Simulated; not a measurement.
# C₃H₅FOSi: a spread of methods and bases

How do the results and run time of C₃H₅FOSi respond when the settings are drawn wide?

Method: the settings change from run to run; program: unnamed code, Gaussian basis.

## (1) The relaxed structure

The structure was relaxed beforehand with PBE0-D4 in a triple-zeta def2 set.

SMILES `C#C[SiH](F)OC`, 11 atoms, charge 0, spin multiplicity 1.

Atoms are counted from 1 here; the program's logs count them from 0.

Bond lengths: C1–C2 1.206 Å, C1–H7 1.066 Å, C2–Si3 1.821 Å, Si3–F4 1.593 Å, Si3–O5 1.617 Å, Si3–H8 1.469 Å, O5–C6 1.413 Å, C6–H9 1.094 Å, C6–H10 1.093 Å, C6–H11 1.090 Å. Angles: C2–C1–H7 179.7°, C1–C2–Si3 178.3°, C2–Si3–F4 106.5°, C2–Si3–O5 110.6°, C2–Si3–H8 112.7°, F4–Si3–O5 111.0°, F4–Si3–H8 108.5°, O5–Si3–H8 107.5°, Si3–O5–C6 126.5°, O5–C6–H9 111.3°, O5–C6–H10 110.7°, O5–C6–H11 108.0°, H9–C6–H10 109.0°, H9–C6–H11 108.9°, H10–C6–H11 108.9°.

## (2) B2PLYP/cc-pVDZ

Options: unrestricted orbitals, atoms shaken by 0.15 Å, relativity set to scalar.

File in.yaml:

```yaml
crystal:
  periodic: [false, false, false]
  atoms:
    - {symbol: C, position_ang: [1.622416, -0.748578, 2.083192]}
    - {symbol: C, position_ang: [0.408915, -1.078647, 0.860037]}
    - {symbol: Si, position_ang: [-0.370494, -0.975614, -0.430850]}
    - {symbol: F, position_ang: [0.613003, -1.324846, -1.866215]}
    - {symbol: O, position_ang: [-1.278160, 0.347321, -0.808589]}
    - {symbol: C, position_ang: [-0.471711, 1.856736, -0.484006]}
    - {symbol: H, position_ang: [2.196146, -1.173527, 2.970901]}
    - {symbol: H, position_ang: [-1.226421, -2.238530, -0.552690]}
    - {symbol: H, position_ang: [0.079771, 1.791594, 0.058929]}
    - {symbol: H, position_ang: [0.038670, 1.845775, -1.632820]}
    - {symbol: H, position_ang: [-1.711639, 2.343730, -0.607566]}
basis:
  gaussian: {orbitals: cc-pVDZ}
magnetization: {spin_polarized: true, initial_magnetization: 0}
hamiltonian: {xc: {name: B2PLYP}, pseudopotentials: {relativity: scalar}}
output: {forces: true}
```

Launch:

```
$ dft run in.yaml --threads 4 --pin off --events-out ev --progress --plain --max-ram 10444MiB
```

Log:

```text
Functional definition: B2PLYP
  name "B2PLYP"
  cite "Grimme, J. Chem. Phys. 124, 034108 (2006) doi:10.1063/1.2148954"
  cite "Becke, Phys. Rev. A 38, 3098 (1988) doi:10.1103/PhysRevA.38.3098"
  cite "Lee, Yang & Parr, Phys. Rev. B 37, 785 (1988) doi:10.1103/PhysRevB.37.785"
  parameter a = 0.53
  parameter c = 0.27
  exchange = (1 - a)*b88_x + a*exact_x
  correlation = (1 - c)*lyp_c + c*(mp2_os + mp2_ss)
1053 factors; integrals over basis functions are off by at most 1.6e-3 eV
mean field evaluation 1: about -15809.9043 eV, gradient 4.6e1 eV
mean field evaluation 2: about -15809.9969 eV, gradient 4.6e1 eV
mean field evaluation 4: about -15818.6209 eV, gradient 2.0e1 eV
mean field evaluation 8: about -15821.0237 eV, gradient 1.1e0 eV
mean field evaluation 16: about -15821.0588 eV, gradient 1.5e-2 eV
mean field evaluation 32: about -15821.0588 eV, gradient 1.1e-5 eV
mean field evaluation 64: about -15821.4056 eV, gradient 1.7e0 eV
mean field evaluation 96: about -15822.3621 eV, gradient 6.1e-4 eV
mean field evaluation 128: about -15813.9355 eV, gradient 3.5e1 eV
mean field evaluation 160: about -15822.3613 eV, gradient 2.2e-1 eV
mean field -15822.36211535 eV, -581.4610829570 hartree, gradient 2.8e-6 eV, S^2 1.519950; 8 other end points of the search recorded, 0 dependent functions left out
10 core orbitals not correlated: weight in the atoms' cores, before any rotation towards them, 1.000 or more for the frozen orbitals, at most 0.000 for the correlated occupied ones
reference -15822.36228820 eV, -581.4610893091 hartree; 17, 17 occupied and 86, 86 virtual orbitals, 1053 factors
second order -27.46810235 eV of doubles, -0.00000000 eV of singles
the calculation of the forces begins
Total energy: -15829.77867584 eV, -581.7336365277 hartree
Relativity: scalar
Atom 0 at     1.622416    -0.748578     2.083192 Å, force    -5.537174    -1.759858    -5.516275 eV/Å
Atom 1 at     0.408915    -1.078647     0.860037 Å, force    14.082047     0.708136    19.054371 eV/Å
Atom 2 at    -0.370494    -0.975614    -0.430850 Å, force    -6.521833    -1.415202   -15.006058 eV/Å
Atom 3 at     0.613003    -1.324846    -1.866215 Å, force    -0.861635     0.796205     2.032746 eV/Å
Atom 4 at    -1.278160     0.347321    -0.808589 Å, force     1.414497     2.355241     1.339842 eV/Å
Atom 5 at    -0.471711     1.856736    -0.484006 Å, force   -26.090396     0.202155   -28.246037 eV/Å
Atom 6 at     2.196146    -1.173527     2.970901 Å, force    -0.919405     0.273199    -1.122414 eV/Å
Atom 7 at    -1.226421    -2.238530    -0.552690 Å, force     0.026538     0.700195     0.396811 eV/Å
Atom 8 at     0.079771     1.791594     0.058929 Å, force    20.793585    -2.138355    22.433176 eV/Å
Atom 9 at     0.038670     1.845775    -1.632820 Å, force    -1.279455     0.829995     3.375426 eV/Å
Atom 10 at    -1.711639     2.343730    -0.607566 Å, force     4.893231    -0.551711     1.258412 eV/Å
Dipole moment:     0.237502     0.526578     0.759657 e Å
```

Run time: 25 s. Hardware: 4 threads of Arm Neoverse V1, shared host.

Largest force 38.452 eV/Å, dipole 4.58 D, ⟨S²⟩ 1.520. The spin excess of 1.52 shows a contaminated determinant.

## (3) PBE0-DH/cc-pVDZ

File in.yaml:

```yaml
crystal:
  periodic: [false, false, false]
  atoms:
    - {symbol: C, position_ang: [1.483329, -1.024314, 1.907005]}
    - {symbol: C, position_ang: [0.783320, -1.054016, 0.925638]}
    - {symbol: Si, position_ang: [-0.318465, -1.104781, -0.523763]}
    - {symbol: F, position_ang: [0.614834, -1.327276, -1.795275]}
    - {symbol: O, position_ang: [-1.154606, 0.273116, -0.652648]}
    - {symbol: C, position_ang: [-0.634563, 1.583796, -0.556835]}
    - {symbol: H, position_ang: [2.106449, -1.001847, 2.772129]}
    - {symbol: H, position_ang: [-1.288389, -2.206867, -0.460174]}
    - {symbol: H, position_ang: [0.059920, 1.675686, 0.284086]}
    - {symbol: H, position_ang: [-0.116814, 1.862060, -1.478740]}
    - {symbol: H, position_ang: [-1.469617, 2.267443, -0.400925]}
basis:
  gaussian: {orbitals: cc-pVDZ}
hamiltonian: {xc: {name: PBE0-DH}}
```

Same command.

Log:

```text
Functional definition: PBE0-DH
  name "PBE0-DH"
  cite "Brémond & Adamo, J. Chem. Phys. 135, 024106 (2011) doi:10.1063/1.3604569"
  cite "Perdew, Burke & Ernzerhof, Phys. Rev. Lett. 77, 3865 (1996) doi:10.1103/PhysRevLett.77.3865"
  parameter a = 1/2
  parameter c = 1/8
  exchange = (1 - a)*pbe_x + a*exact_x
  correlation = (1 - c)*pbe_c + c*(mp2_os + mp2_ss)
1051 factors; integrals over basis functions are off by at most 1.1e-3 eV
mean field evaluation 1: about -15812.8084 eV, gradient 4.7e1 eV
mean field evaluation 2: about -15813.3905 eV, gradient 4.7e1 eV
mean field evaluation 4: about -15817.7232 eV, gradient 5.3e0 eV
mean field evaluation 8: about -15817.8006 eV, gradient 4.5e-1 eV
mean field evaluation 16: about -15817.8010 eV, gradient 1.6e-4 eV
mean field -15817.80102926 eV, -581.2934661346 hartree, gradient 2.6e-6 eV, S^2 0.000000; 0 other end points of the search recorded, 0 dependent functions left out
10 core orbitals not correlated: weight in the atoms' cores, before any rotation towards them, 1.000 or more for the frozen orbitals, at most 0.000 for the correlated occupied ones
reference -15817.80104842 eV, -581.2934668387 hartree; 17, 17 occupied and 86, 86 virtual orbitals, 1051 factors
second order -28.76296219 eV of doubles, -0.00000000 eV of singles
Total energy: -15821.39641869 eV, -581.4255942592 hartree
```

It took 2.2 s on 4 threads of Arm Neoverse V1, shared host.

## (4) revPBE/aug-pcseg-2

Set apart from the defaults: charge -1, multiplicity 2, atoms shaken by 0.08 Å.

File in.yaml:

```yaml
crystal:
  periodic: [false, false, false]
  atoms:
    - {symbol: C, position_ang: [1.359104, -1.215558, 2.046282]}
    - {symbol: C, position_ang: [0.947760, -1.246791, 1.008762]}
    - {symbol: Si, position_ang: [-0.441283, -1.008709, -0.515089]}
    - {symbol: F, position_ang: [0.702463, -1.286554, -1.751714]}
    - {symbol: O, position_ang: [-1.246860, 0.260206, -0.610872]}
    - {symbol: C, position_ang: [-0.543993, 1.611018, -0.635713]}
    - {symbol: H, position_ang: [1.981484, -1.073752, 2.753115]}
    - {symbol: H, position_ang: [-1.270899, -2.045539, -0.401269]}
    - {symbol: H, position_ang: [0.164350, 1.572761, 0.347906]}
    - {symbol: H, position_ang: [-0.106873, 1.787717, -1.409601]}
    - {symbol: H, position_ang: [-1.413544, 2.228404, -0.406097]}
basis:
  gaussian: {orbitals: aug-pcseg-2}
total_charge: -1
magnetization: {spin_polarized: true, initial_magnetization: 1}
hamiltonian: {xc: {name: revPBE}}
output: {forces: true}
```

The command is unchanged.

Log:

```text
Functional definition: revPBE
  name "revPBE"
  cite "Zhang & Yang, Phys. Rev. Lett. 80, 890 (1998) doi:10.1103/PhysRevLett.80.890"
  cite "Perdew, Burke & Ernzerhof, Phys. Rev. Lett. 77, 3865 (1996) doi:10.1103/PhysRevLett.77.3865"
  parameter kappa = 1.245
  parameter beta = 0.06672455060314922
  exchange = pbe_x(kappa = kappa, mu = beta*pi^2/3)
  correlation = pbe_c(beta = beta)
1637 factors; their error is unknown
mean field evaluation 1: about -15809.6047 eV, gradient 6.1e1 eV
mean field evaluation 2: about -15522.9361 eV, gradient 1.2e2 eV
mean field evaluation 4: about -15825.7255 eV, gradient 2.5e1 eV
mean field evaluation 8: about -15830.9346 eV, gradient 2.1e0 eV
mean field evaluation 16: about -15830.9028 eV, gradient 5.0e-2 eV
mean field evaluation 32: about -15830.9029 eV, gradient 1.0e-4 eV
mean field evaluation 64: about -15830.2909 eV, gradient 1.5e0 eV
a density is far from that of the atoms, so the factors are made again for it
2502 factors; integrals over basis functions are off by at most 8.7e-4 eV
mean field evaluation 96: about -15830.9028 eV, gradient 2.4e-4 eV
mean field -15830.90283194 eV, -581.7749485026 hartree, gradient 1.6e-5 eV, S^2 0.750034; 0 other end points of the search recorded, 0 dependent functions left out
the calculation of the forces begins
reference -15830.90288497 eV, -581.7749504512 hartree; 28, 27 occupied and 367, 368 virtual orbitals, 2502 factors
Total energy: -15830.90288497 eV, -581.7749504512 hartree
Atom 0 at     1.359104    -1.215558     2.046282 Å, force     2.270757    -0.264040     7.589416 eV/Å
Atom 1 at     0.947760    -1.246791     1.008762 Å, force    -8.103036     0.368612   -14.166801 eV/Å
Atom 2 at    -0.441283    -1.008709    -0.515089 Å, force     8.493817    -3.464837     0.743707 eV/Å
Atom 3 at     0.702463    -1.286554    -1.751714 Å, force    -1.546990     0.433403     0.785600 eV/Å
Atom 4 at    -1.246860     0.260206    -0.610872 Å, force    -1.532286     5.214598    -0.846763 eV/Å
Atom 5 at    -0.543993     1.611018    -0.635713 Å, force    -5.184399    -3.138379    12.415455 eV/Å
Atom 6 at     1.981484    -1.073752     2.753115 Å, force     3.765825     0.675781     5.225936 eV/Å
Atom 7 at    -1.270899    -2.045539    -0.401269 Å, force    -2.395106    -2.892499     0.087481 eV/Å
Atom 8 at     0.164350     1.572761     0.347906 Å, force    -1.252478     0.454637    -2.276662 eV/Å
Atom 9 at    -0.106873     1.787717    -1.409601 Å, force     5.138318     1.859729    -9.370502 eV/Å
Atom 10 at    -1.413544     2.228404    -0.406097 Å, force     0.345578     0.752995    -0.186866 eV/Å
Dipole moment:     0.088041    -1.386656    -0.511017 e Å
```

Run time: 2.4 min. Hardware: 4 threads of Arm Neoverse V1, shared host; peak memory 2.9 GiB.

Largest force 16.325 eV/Å, ⟨S²⟩ 0.750.

## (5) r2SCANh/def2-TZVPP

Options: charge -1, multiplicity 2, D4 dispersion.

File in.yaml:

```yaml
crystal:
  periodic: [false, false, false]
  atoms:
    - {symbol: C, position_ang: [1.483329, -1.024314, 1.907005]}
    - {symbol: C, position_ang: [0.783320, -1.054016, 0.925638]}
    - {symbol: Si, position_ang: [-0.318465, -1.104781, -0.523763]}
    - {symbol: F, position_ang: [0.614834, -1.327276, -1.795275]}
    - {symbol: O, position_ang: [-1.154606, 0.273116, -0.652648]}
    - {symbol: C, position_ang: [-0.634563, 1.583796, -0.556835]}
    - {symbol: H, position_ang: [2.106449, -1.001847, 2.772129]}
    - {symbol: H, position_ang: [-1.288389, -2.206867, -0.460174]}
    - {symbol: H, position_ang: [0.059920, 1.675686, 0.284086]}
    - {symbol: H, position_ang: [-0.116814, 1.862060, -1.478740]}
    - {symbol: H, position_ang: [-1.469617, 2.267443, -0.400925]}
basis:
  gaussian: {orbitals: def2-TZVPP}
total_charge: -1
magnetization: {spin_polarized: true, initial_magnetization: 1}
hamiltonian: {xc: {name: r2SCANh}, dispersion: d4}
output: {forces: true}
```

Same command.

Log:

```text
Functional definition: r2SCANh
  name "r2SCANh"
  cite "Bursch, Neugebauer, Ehlert & Grimme, J. Chem. Phys. 156, 134105 (2022) doi:10.1063/5.0086040"
  cite "Furness, Kaplan, Ning, Perdew & Sun, J. Phys. Chem. Lett. 11, 8208 (2020) doi:10.1021/acs.jpclett.0c02405"
  cite "Furness, Kaplan, Ning, Perdew & Sun, J. Phys. Chem. Lett. 11, 9248 (2020) doi:10.1021/acs.jpclett.0c03077"
  parent r2scan
  parameter a = 0.1
  parameter k0 = 0.174
  parameter k1 = 0.065
  parameter a1 = 4.9479
  exchange = (1 - a)*r2scan_x(k0 = k0, k1 = k1, a1 = a1) + a*exact_x
  correlation = r2scan_c
1430 factors; their error is unknown
mean field evaluation 1: about -15822.7060 eV, gradient 4.3e1 eV
mean field evaluation 2: about -15790.2418 eV, gradient 8.0e1 eV
mean field evaluation 4: about -15831.5364 eV, gradient 1.2e1 eV
mean field evaluation 8: about -15832.1849 eV, gradient 3.3e-1 eV
mean field evaluation 16: about -15832.1902 eV, gradient 8.5e-2 eV
mean field evaluation 32: about -15832.1942 eV, gradient 2.2e-5 eV
mean field -15832.19421111 eV, -581.8224058117 hartree, gradient 6.2e-6 eV, S^2 0.756254; 4 other end points of the search recorded, 0 dependent functions left out
the calculation of the forces begins
reference -15832.19422607 eV, -581.8224063613 hartree; 28, 27 occupied and 239, 240 virtual orbitals, 1430 factors
Total energy: -15832.26677593 eV, -581.8250725194 hartree
Atom 0 at     1.483329    -1.024314     1.907005 Å, force     2.719324     0.100922     3.777392 eV/Å
Atom 1 at     0.783320    -1.054016     0.925638 Å, force    -3.139339     0.157861    -4.450370 eV/Å
Atom 2 at    -0.318465    -1.104781    -0.523763 Å, force     1.729642    -0.402804     2.687912 eV/Å
Atom 3 at     0.614834    -1.327276    -1.795275 Å, force     0.223134    -0.436477    -1.014237 eV/Å
Atom 4 at    -1.154606     0.273116    -0.652648 Å, force    -0.967247     1.165190    -0.221846 eV/Å
Atom 5 at    -0.634563     1.583796    -0.556835 Å, force     0.013575    -0.524146     0.195718 eV/Å
Atom 6 at     2.106449    -1.001847     2.772129 Å, force    -0.167837    -0.033280    -0.185654 eV/Å
Atom 7 at    -1.288389    -2.206867    -0.460174 Å, force    -0.400233    -0.064633    -0.632756 eV/Å
Atom 8 at     0.059920     1.675686     0.284086 Å, force     0.020050    -0.035017    -0.077223 eV/Å
Atom 9 at    -0.116814     1.862060    -1.478740 Å, force     0.086877     0.020603    -0.047639 eV/Å
Atom 10 at    -1.469617     2.267443    -0.400925 Å, force    -0.117944     0.051781    -0.031297 eV/Å
Dipole moment:    -0.259724     0.638442    -0.361891 e Å
```

Run time: 43 s. Hardware: 4 threads of Arm Neoverse V1, shared host; peak memory 1.4 GiB.

Largest force 5.449 eV/Å, ⟨S²⟩ 0.756.

## (6) B2PLYP/cc-pVTZ-DK

Set apart from the defaults: multiplicity 3, high accuracy.

Edit in.yaml of step 5 so:

```diff
@@ -15,6 +15,6 @@
 basis:
-  gaussian: {orbitals: def2-TZVPP}
-total_charge: -1
-magnetization: {spin_polarized: true, initial_magnetization: 1}
-hamiltonian: {xc: {name: r2SCANh}, dispersion: d4}
+  gaussian: {orbitals: cc-pVTZ-DK}
+magnetization: {spin_polarized: true, initial_magnetization: 2}
+hamiltonian: {xc: {name: B2PLYP}}
+accuracy: high
 output: {forces: true}
```

The command is unchanged.

Log:

```text
Functional definition: B2PLYP
  name "B2PLYP"
  cite "Grimme, J. Chem. Phys. 124, 034108 (2006) doi:10.1063/1.2148954"
  cite "Becke, Phys. Rev. A 38, 3098 (1988) doi:10.1103/PhysRevA.38.3098"
  cite "Lee, Yang & Parr, Phys. Rev. B 37, 785 (1988) doi:10.1103/PhysRevB.37.785"
  parameter a = 0.53
  parameter c = 0.27
  exchange = (1 - a)*b88_x + a*exact_x
  correlation = (1 - c)*lyp_c + c*(mp2_os + mp2_ss)
4420 factors; integrals over basis functions are off by at most 2.6e-8 eV
mean field evaluation 1: about -15828.7717 eV, gradient 4.1e1 eV
mean field evaluation 2: about -15829.0377 eV, gradient 4.0e1 eV
mean field evaluation 4: about -15836.0986 eV, gradient 4.5e0 eV
mean field evaluation 8: about -15836.5268 eV, gradient 1.2e0 eV
mean field evaluation 16: about -15836.7664 eV, gradient 8.2e-2 eV
mean field evaluation 32: about -15836.7784 eV, gradient 1.1e-2 eV
mean field evaluation 64: about -15836.7676 eV, gradient 1.2e-1 eV
mean field -15836.77845461 eV, -581.9908736529 hartree, gradient 2.9e-8 eV, S^2 2.009192; 4 other end points of the search recorded, 0 dependent functions left out
10 core orbitals not correlated: weight in the atoms' cores, before any rotation towards them, 1.000 or more for the frozen orbitals, at most 0.000 for the correlated occupied ones
reference -15836.77848474 eV, -581.9908747601 hartree; 18, 16 occupied and 226, 228 virtual orbitals, 4420 factors
second order -33.36926919 eV of doubles, -0.00000000 eV of singles
the calculation of the forces begins
Total energy: -15845.78818742 eV, -582.3219752266 hartree
Relativity: scalar
Atom 0 at     1.483329    -1.024314     1.907005 Å, force     6.660615     0.226269     9.343770 eV/Å
Atom 1 at     0.783320    -1.054016     0.925638 Å, force    -6.602911    -0.107101    -9.329821 eV/Å
Atom 2 at    -0.318465    -1.104781    -0.523763 Å, force     0.267469    -0.332090     0.909802 eV/Å
Atom 3 at     0.614834    -1.327276    -1.795275 Å, force     0.255680    -0.221988    -0.479422 eV/Å
Atom 4 at    -1.154606     0.273116    -0.652648 Å, force    -0.447797     0.155095     0.020059 eV/Å
Atom 5 at    -0.634563     1.583796    -0.556835 Å, force     0.106848     0.317387    -0.002242 eV/Å
Atom 6 at     2.106449    -1.001847     2.772129 Å, force    -0.198743    -0.017828    -0.251602 eV/Å
Atom 7 at    -1.288389    -2.206867    -0.460174 Å, force    -0.030483     0.047166    -0.208644 eV/Å
Atom 8 at     0.059920     1.675686     0.284086 Å, force    -0.066311     0.020433    -0.096529 eV/Å
Atom 9 at    -0.116814     1.862060    -1.478740 Å, force    -0.041406    -0.018122     0.111442 eV/Å
Atom 10 at    -1.469617     2.267443    -0.400925 Å, force     0.097040    -0.069220    -0.016814 eV/Å
Dipole moment:     0.178232     0.250948     0.445152 e Å
```

Wall time 2.8 min (4 threads of Arm Neoverse V1, shared host); peak memory 2.4 GiB.

Largest force 11.477 eV/Å, dipole 2.60 D, ⟨S²⟩ 2.009.

## (7) PBE/def2-mTZVPP

This run has a point charge of -1.00 e beside it, D3(BJ) dispersion.

Edit in.yaml of step 6 so:

```diff
@@ -15,6 +15,4 @@
 basis:
-  gaussian: {orbitals: cc-pVTZ-DK}
-magnetization: {spin_polarized: true, initial_magnetization: 2}
-hamiltonian: {xc: {name: B2PLYP}}
-accuracy: high
+  gaussian: {orbitals: def2-mTZVPP, point_charges: [{charge: -1.00, position_ang: [6.350, -0.121, 0.535]}]}
+hamiltonian: {xc: {name: PBE}, dispersion: d3bj}
 output: {forces: true}
```

Same command.

Log:

```text
Functional definition: PBE
  name "PBE"
  cite "Perdew, Burke & Ernzerhof, Phys. Rev. Lett. 77, 3865 (1996) doi:10.1103/PhysRevLett.77.3865"
  parent pbe
  parameter kappa = 0.804
  parameter beta = 0.06672455060314922
  exchange = pbe_x(kappa = kappa, mu = beta*pi^2/3)
  correlation = pbe_c(beta = beta)
1389 factors; their error is unknown
mean field evaluation 1: about -15811.1071 eV, gradient 8.3e1 eV
mean field evaluation 2: about -15777.7314 eV, gradient 1.5e2 eV
mean field evaluation 4: about -15824.5218 eV, gradient 1.5e1 eV
mean field evaluation 8: about -15825.0079 eV, gradient 2.2e-1 eV
mean field evaluation 16: about -15824.9836 eV, gradient 1.1e-3 eV
mean field -15824.98363819 eV, -581.5574221442 hartree, gradient 6.0e-5 eV, S^2 0.000000; 0 other end points of the search recorded, 0 dependent functions left out
the calculation of the forces begins
reference -15824.98367954 eV, -581.5574236640 hartree; 27, 27 occupied and 130, 130 virtual orbitals, 1389 factors
Total energy: -15825.20756047 eV, -581.5656511365 hartree
Atom 0 at     1.483329    -1.024314     1.907005 Å, force     0.522137     0.018339     0.842827 eV/Å
Atom 1 at     0.783320    -1.054016     0.925638 Å, force    -0.801815    -0.063232    -0.900005 eV/Å
Atom 2 at    -0.318465    -1.104781    -0.523763 Å, force     0.403673    -0.422646     0.805855 eV/Å
Atom 3 at     0.614834    -1.327276    -1.795275 Å, force     0.396795    -0.165513    -0.791936 eV/Å
Atom 4 at    -1.154606     0.273116    -0.652648 Å, force    -0.848595     0.187881    -0.154159 eV/Å
Atom 5 at    -0.634563     1.583796    -0.556835 Å, force     0.158190     0.211677     0.033703 eV/Å
Atom 6 at     2.106449    -1.001847     2.772129 Å, force     0.264581     0.030873     0.123826 eV/Å
Atom 7 at    -1.288389    -2.206867    -0.460174 Å, force    -0.204335    -0.119314    -0.026151 eV/Å
Atom 8 at     0.059920     1.675686     0.284086 Å, force     0.206238     0.026706     0.194496 eV/Å
Atom 9 at    -0.116814     1.862060    -1.478740 Å, force     0.161856     0.086542    -0.219550 eV/Å
Atom 10 at    -1.469617     2.267443    -0.400925 Å, force    -0.244672     0.199300     0.042934 eV/Å
Dipole moment:     0.269966     0.267686     0.395470 e Å
```

It took 1.6 s on 4 threads of Arm Neoverse V1, shared host.

Largest force 1.207 eV/Å, dipole 2.63 D.

[end of part 1 of 2]
